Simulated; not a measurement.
# AlSiGe+ (singlet): correlated methods under varied settings, part 2 of 2

Gaussian basis; the settings change from run to run.

## Step 5: CCSDT(Q)/B on RHF/6-31G

Input file in.yaml:

```yaml
crystal:
  periodic: [false, false, false]
  atoms:
    - {symbol: Ge, position_ang: [0.000000, 0.000000, 2.389300]}
    - {symbol: Al, position_ang: [0.000000, 0.000000, -0.020100]}
    - {symbol: Si, position_ang: [0.000000, 0.000000, -2.369200]}
basis:
  gaussian: {orbitals: 6-31G}
total_charge: 1
magnetization: {spin_polarized: false}
correlation: {method: ccsdt_q_b, electrons: outside_noble_gas}
output: {forces: true}
```

Started as:

```console
> dft run in.yaml --threads 1 --pin off --events-out ev --progress --plain --max-ram 2393MiB
```

The log of the run:

```text
Functional definition: HF
  name "HF"
  cite "Fock, Z. Phys. 61, 126 (1930) doi:10.1007/BF01340294"
  parent pbe
  exchange = exact_x
  correlation = 0
909 factors; integrals over basis functions are off by at most 1.1e-7 eV
mean field evaluation 1: about -70896.8712 eV, gradient 7.5e0 eV
mean field evaluation 2: about -70896.9457 eV, gradient 7.5e0 eV
mean field evaluation 4: about -70897.4948 eV, gradient 2.2e0 eV
mean field evaluation 8: about -70897.5485 eV, gradient 1.4e-3 eV
mean field evaluation 16: about -70897.4065 eV, gradient 2.2e0 eV
mean field evaluation 32: about -70897.2800 eV, gradient 5.5e0 eV
mean field evaluation 64: about -70894.2854 eV, gradient 9.9e-1 eV
mean field evaluation 96: about -70893.9503 eV, gradient 8.6e-1 eV
mean field evaluation 128: about -70887.7079 eV, gradient 2.8e1 eV
mean field evaluation 160: about -70894.1476 eV, gradient 7.0e-2 eV
mean field evaluation 192: about -70894.0321 eV, gradient 9.3e-1 eV
mean field -70897.54847598 eV, -2605.4368504078 hartree, gradient 2.4e-6 eV, S^2 0.000000; 4 other end points of the search recorded, 0 dependent functions left out; unrestricted orbitals would lower it
mean field evaluation 224: about -70898.7598 eV, gradient 4.7e-3 eV
determinant -70897.54847598 eV, -2605.4368504078 hartree, with singles and doubles -70901.47713827 eV, -2605.5812260843 hartree
determinant -70894.26571212 eV, -2605.3162110611 hartree, with singles and doubles -70901.14167327 eV, -2605.5688979729 hartree
determinant -70894.14769081 eV, -2605.3118738580 hartree, with singles and doubles -70897.98848778 eV, -2605.4530205433 hartree
determinant -70897.54847598 eV, -2605.4368504078 hartree, with singles and doubles -70901.47598802 eV, -2605.5811838130 hartree
determinant -70894.26571212 eV, -2605.3162110611 hartree, with singles and doubles -70901.08013527 eV, -2605.5666364928 hartree
mean field evaluation 256: about -70897.6090 eV, gradient 3.9e-1 eV
mean field evaluation 288: about -70898.7546 eV, gradient 1.6e-1 eV
mean field evaluation 320: about -70898.6251 eV, gradient 2.3e-1 eV
mean field evaluation 352: about -70897.6339 eV, gradient 6.1e0 eV
mean field evaluation 384: about -70898.7315 eV, gradient 9.1e-1 eV
mean field evaluation 416: about -70898.1199 eV, gradient 4.3e0 eV
mean field evaluation 448: about -70898.7248 eV, gradient 5.9e-1 eV
mean field evaluation 480: about -70898.6977 eV, gradient 5.6e-1 eV
mean field evaluation 512: about -70898.5928 eV, gradient 7.0e-3 eV
mean field evaluation 544: about -70898.6963 eV, gradient 5.9e-1 eV
unrestricted determinant -70898.75975968 eV, -2605.4813642629 hartree, S^2 1.8706
24 core orbitals not correlated: weight in the atoms' cores, before any rotation towards them, 0.999 or more for the frozen orbitals, at most 0.000 for the correlated occupied ones
reference -70897.54847598 eV, -2605.4368504078 hartree; 5, 5 occupied and 26, 26 virtual orbitals, 909 factors
second order -3.00210427 eV of doubles, -0.00000000 eV of singles
cycle   1  -3.45492438 eV  change   -5.4e-1 eV  update   1.3e-1
cycle   2  -3.91795606 eV  change   -4.6e-1 eV  update   7.8e-2
cycle   3  -4.20923140 eV  change   -2.9e-1 eV  update   4.8e-2
cycle   4  -4.21054699 eV  change   -1.3e-3 eV  update   2.1e-2
cycle   5  -4.22958455 eV  change   -1.9e-2 eV  update   1.2e-2
cycle   6  -4.24027863 eV  change   -1.1e-2 eV  update   6.4e-3
cycle   7  -4.23700177 eV  change    3.3e-3 eV  update   4.2e-3
cycle   8  -4.23401821 eV  change    3.0e-3 eV  update   2.9e-3
cycle   9  -4.23741605 eV  change   -3.4e-3 eV  update   2.4e-3
cycle  10  -4.23850988 eV  change   -1.1e-3 eV  update   2.2e-3
cycle  11  -4.23760449 eV  change    9.1e-4 eV  update   2.0e-3
cycle  12  -4.23858663 eV  change   -9.8e-4 eV  update   1.8e-3
cycle  13  -4.23756258 eV  change    1.0e-3 eV  update   1.4e-3
cycle  14  -4.23853547 eV  change   -9.7e-4 eV  update   1.2e-3
cycle  15  -4.23935004 eV  change   -8.1e-4 eV  update   9.4e-4
cycle  16  -4.23968252 eV  change   -3.3e-4 eV  update   8.1e-4
cycle  17  -4.23920084 eV  change    4.8e-4 eV  update   7.0e-4
cycle  18  -4.23875419 eV  change    4.5e-4 eV  update   6.3e-4
cycle  19  -4.23845466 eV  change    3.0e-4 eV  update   5.7e-4
cycle  20  -4.23824349 eV  change    2.1e-4 eV  update   5.2e-4
cycle  21  -4.23865989 eV  change   -4.2e-4 eV  update   4.5e-4
cycle  22  -4.23894756 eV  change   -2.9e-4 eV  update   3.6e-4
cycle  23  -4.23895357 eV  change   -6.0e-6 eV  update   2.6e-4
cycle  24  -4.23876885 eV  change    1.8e-4 eV  update   1.9e-4
cycle  25  -4.23861749 eV  change    1.5e-4 eV  update   1.3e-4
cycle  26  -4.23858722 eV  change    3.0e-5 eV  update   8.8e-5
cycle  27  -4.23863325 eV  change   -4.6e-5 eV  update   6.5e-5
cycle  28  -4.23866318 eV  change   -3.0e-5 eV  update   5.2e-5
cycle  29  -4.23869188 eV  change   -2.9e-5 eV  update   4.3e-5
cycle  30  -4.23870306 eV  change   -1.1e-5 eV  update   3.7e-5
cycle  31  -4.23868237 eV  change    2.1e-5 eV  update   3.3e-5
cycle  32  -4.23866522 eV  change    1.7e-5 eV  update   2.9e-5
cycle  33  -4.23866218 eV  change    3.0e-6 eV  update   2.6e-5
cycle  34  -4.23866815 eV  change   -6.0e-6 eV  update   2.3e-5
cycle  35  -4.23867985 eV  change   -1.2e-5 eV  update   2.1e-5
cycle  36  -4.23868809 eV  change   -8.2e-6 eV  update   1.9e-5
cycle  37  -4.23868395 eV  change    4.1e-6 eV  update   1.8e-5
cycle  38  -4.23867006 eV  change    1.4e-5 eV  update   1.6e-5
cycle  39  -4.23866511 eV  change    4.9e-6 eV  update   1.3e-5
cycle  40  -4.23866440 eV  change    7.2e-7 eV  update   1.0e-5
cycle  41  -4.23867011 eV  change   -5.7e-6 eV  update   7.9e-6
cycle  42  -4.23867329 eV  change   -3.2e-6 eV  update   5.5e-6
cycle  43  -4.23867252 eV  change    7.7e-7 eV  update   3.8e-6
cycle  44  -4.23866980 eV  change    2.7e-6 eV  update   2.6e-6
cycle  45  -4.23866831 eV  change    1.5e-6 eV  update   2.1e-6
cycle  46  -4.23866797 eV  change    3.4e-7 eV  update   1.9e-6
cycle   1  -4.23866848 eV  update   1.5e-6
cycle   2  -4.23866852 eV  change   -4.2e-8 eV  update   1.5e-6
cycle   3  -4.23866847 eV  change    4.5e-8 eV  update   1.4e-6
cycle   4  -4.23866854 eV  change   -6.5e-8 eV  update   1.0e-6
cycle   5  -4.23866935 eV  change   -8.1e-7 eV  update   7.6e-7
cycle   6  -4.23866979 eV  change   -4.5e-7 eV  update   5.9e-7
perturbative correction -0.04280463 eV, -0.0015730413 hartree
WARN: these amplitudes may be one of several solutions (largest doubles amplitude 0.38, level shift 0.38 eV)
the calculation of the forces begins
Total energy: -70901.82995041 eV, -2605.5941916910 hartree
Atom 0 at     0.000000     0.000000     2.389300 Å, force    -0.000000    -0.000000     2.117157 eV/Å
Atom 1 at     0.000000     0.000000    -0.020100 Å, force     0.000000    -0.000000     0.230802 eV/Å
Atom 2 at     0.000000     0.000000    -2.369200 Å, force    -0.000000     0.000000    -2.347960 eV/Å
Dipole moment:     0.000000    -0.000000    -0.571758 e Å
```

Run time: 85 s. Hardware: 1 thread of Arm Neoverse V1, shared host; peak memory 0.45 GiB.

From the report: correlation -4.2815 eV; T1 0.047; largest double amplitude 0.38. The report flags that the cluster equations may have other roots.

## Step 6: BCCD(T) on RHF/def2-SVPD

in.yaml: that of step 5 with these lines changed.

```diff
@@ -7,6 +7,7 @@
 basis:
-  gaussian: {orbitals: 6-31G}
+  gaussian: {orbitals: def2-SVPD}
 total_charge: 1
 magnetization: {spin_polarized: false}
-correlation: {method: ccsdt_q_b, electrons: outside_noble_gas}
-output: {forces: true}
+hamiltonian: {pseudopotentials: {relativity: scalar}}
+correlation: {method: bccd_t, electrons: outside_noble_gas}
+scf: {lower_state_search: full}
```

The command is unchanged.

The log of the run:

```text
Functional definition: HF
  name "HF"
  cite "Fock, Z. Phys. 61, 126 (1930) doi:10.1007/BF01340294"
  parent pbe
  exchange = exact_x
  correlation = 0
805 factors; integrals over basis functions are off by at most 8.0e-4 eV
mean field evaluation 1: about -71387.3516 eV, gradient 8.8e0 eV
mean field evaluation 2: about -71387.3723 eV, gradient 8.8e0 eV
mean field evaluation 4: about -71388.0696 eV, gradient 2.7e0 eV
mean field evaluation 8: about -71388.1420 eV, gradient 1.9e-3 eV
mean field evaluation 16: about -71388.0435 eV, gradient 2.7e0 eV
mean field evaluation 32: about -71388.1396 eV, gradient 3.3e-1 eV
mean field evaluation 64: about -71385.4554 eV, gradient 8.7e-1 eV
mean field evaluation 96: about -71382.2518 eV, gradient 7.0e-1 eV
mean field evaluation 128: about -71384.8641 eV, gradient 3.5e-2 eV
mean field evaluation 160: about -71388.1397 eV, gradient 2.8e-1 eV
mean field evaluation 192: about -71385.4301 eV, gradient 5.1e-2 eV
mean field evaluation 224: about -71384.8641 eV, gradient 7.5e-4 eV
mean field -71388.14197358 eV, -2623.4658289084 hartree, gradient 1.5e-6 eV, S^2 0.000000; 4 other end points of the search recorded, 0 dependent functions left out; unrestricted orbitals would lower it
mean field evaluation 256: about -71389.7951 eV, gradient 2.3e-1 eV
determinant -71388.14197358 eV, -2623.4658289084 hartree, with singles and doubles -71394.51468750 eV, -2623.7000218255 hartree
determinant -71385.43015418 eV, -2623.3661713838 hartree, with singles and doubles -71392.85584198 eV, -2623.6390603770 hartree
determinant -71384.86411889 eV, -2623.3453699705 hartree, with singles and doubles -71391.10832207 eV, -2623.5748402048 hartree
mean field evaluation 288: about -71388.2177 eV, gradient 5.3e-1 eV
mean field evaluation 320: about -71389.5441 eV, gradient 1.4e0 eV
mean field evaluation 352: about -71389.2880 eV, gradient 2.1e-4 eV
mean field evaluation 384: about -71386.3708 eV, gradient 9.3e0 eV
mean field evaluation 416: about -71388.2295 eV, gradient 5.7e0 eV
mean field evaluation 448: about -71389.7958 eV, gradient 1.6e-1 eV
mean field evaluation 480: about -71389.8041 eV, gradient 1.0e-1 eV
mean field evaluation 512: about -71388.9256 eV, gradient 1.1e0 eV
mean field evaluation 544: about -71389.8093 eV, gradient 2.7e-2 eV
mean field evaluation 576: about -71388.1740 eV, gradient 3.9e0 eV
mean field evaluation 608: about -71389.7790 eV, gradient 5.9e-1 eV
mean field evaluation 640: about -71389.5010 eV, gradient 7.1e-3 eV
mean field evaluation 672: about -71389.5740 eV, gradient 3.0e-4 eV
unrestricted determinant -71389.80938577 eV, -2623.5271051762 hartree, S^2 1.9979
24 core orbitals not correlated: weight in the atoms' cores, before any rotation towards them, 1.000 or more for the frozen orbitals, at most 0.000 for the correlated occupied ones
reference -71388.14197358 eV, -2623.4658289084 hartree; 5, 5 occupied and 57, 57 virtual orbitals, 805 factors
second order -5.13405176 eV of doubles, -0.00000000 eV of singles
cycle   1  -5.79020242 eV  change   -9.3e-1 eV  update   1.3e-1
cycle   2  -6.28237997 eV  change   -4.9e-1 eV  update   6.3e-2
cycle   3  -6.35337731 eV  change   -7.1e-2 eV  update   3.1e-2
cycle   4  -6.35021924 eV  change    3.2e-3 eV  update   1.6e-2
cycle   5  -6.35315580 eV  change   -2.9e-3 eV  update   8.3e-3
cycle   6  -6.35369294 eV  change   -5.4e-4 eV  update   4.0e-3
cycle   7  -6.35068910 eV  change    3.0e-3 eV  update   1.5e-3
cycle   8  -6.35162863 eV  change   -9.4e-4 eV  update   7.4e-4
cycle   9  -6.35213905 eV  change   -5.1e-4 eV  update   4.0e-4
cycle  10  -6.35179191 eV  change    3.5e-4 eV  update   2.1e-4
cycle  11  -6.35194399 eV  change   -1.5e-4 eV  update   1.2e-4
cycle  12  -6.35194711 eV  change   -3.1e-6 eV  update   6.8e-5
cycle  13  -6.35200304 eV  change   -5.6e-5 eV  update   3.7e-5
cycle  14  -6.35199871 eV  change    4.3e-6 eV  update   1.8e-5
cycle  15  -6.35198152 eV  change    1.7e-5 eV  update   1.1e-5
cycle  16  -6.35198202 eV  change   -5.0e-7 eV  update   6.5e-6
perturbative correction -0.53907090 eV, -0.0198104903 hartree
WARN: these amplitudes may be one of several solutions (largest doubles amplitude 0.33, level shift 0.83 eV)
Total energy: -71395.03302650 eV, -2623.7190704325 hartree
Relativity: scalar
```

It took 46 s on 1 thread of Arm Neoverse V1, shared host; peak memory 0.25 GiB.

From the report: correlation -6.8911 eV; largest double amplitude 0.33. The report flags that the cluster equations may have other roots.

## Step 7: All runs side by side

 † marks a result that the program doubts.

| level | correlated | functions | energy (eV) | time |
| --- | --- | --- | --- | --- |
| HF/cc-pVDZ |  | 63 | -70907.2473 | 2.3 s |
| CCSDT(Q) on RHF/cc-pVDZ † | outside noble gas | 63 | -70914.1221 | 13 s |
| BCCD(T)/cc-pVDZ (on PBE0 orbitals) † | outside noble gas | 63 | -70913.8381 | 89 s |
| CCSDT(Q)/B on RHF/6-31G † | outside noble gas | 55 | -70901.8300 | 85 s |
| BCCD(T) on RHF/def2-SVPD (relativity set) † | outside noble gas | 86 | -71395.0330 | 46 s |

## Step 8: Results

What follows sums up all 2 parts.

| quantity | value |
| --- | --- |
| runs | 5 |
| quickest | HF/cc-pVDZ, 2.3 s |
| slowest | BCCD(T)/cc-pVDZ (on PBE0 orbitals) †, 89 s |

**Reading.** Total energies in different bases, with other cores or another treatment of relativity can't be set against each other. «valence» and «outside noble gas» are the program's key words; the logs give how many orbitals each freezes, and for Ga to Kr the 3d shell needn't follow the word's plain sense. BCCD(T)/cc-pVDZ (on PBE0 orbitals) † took 39 times as long as HF/cc-pVDZ; the jobs differ in more than the method.
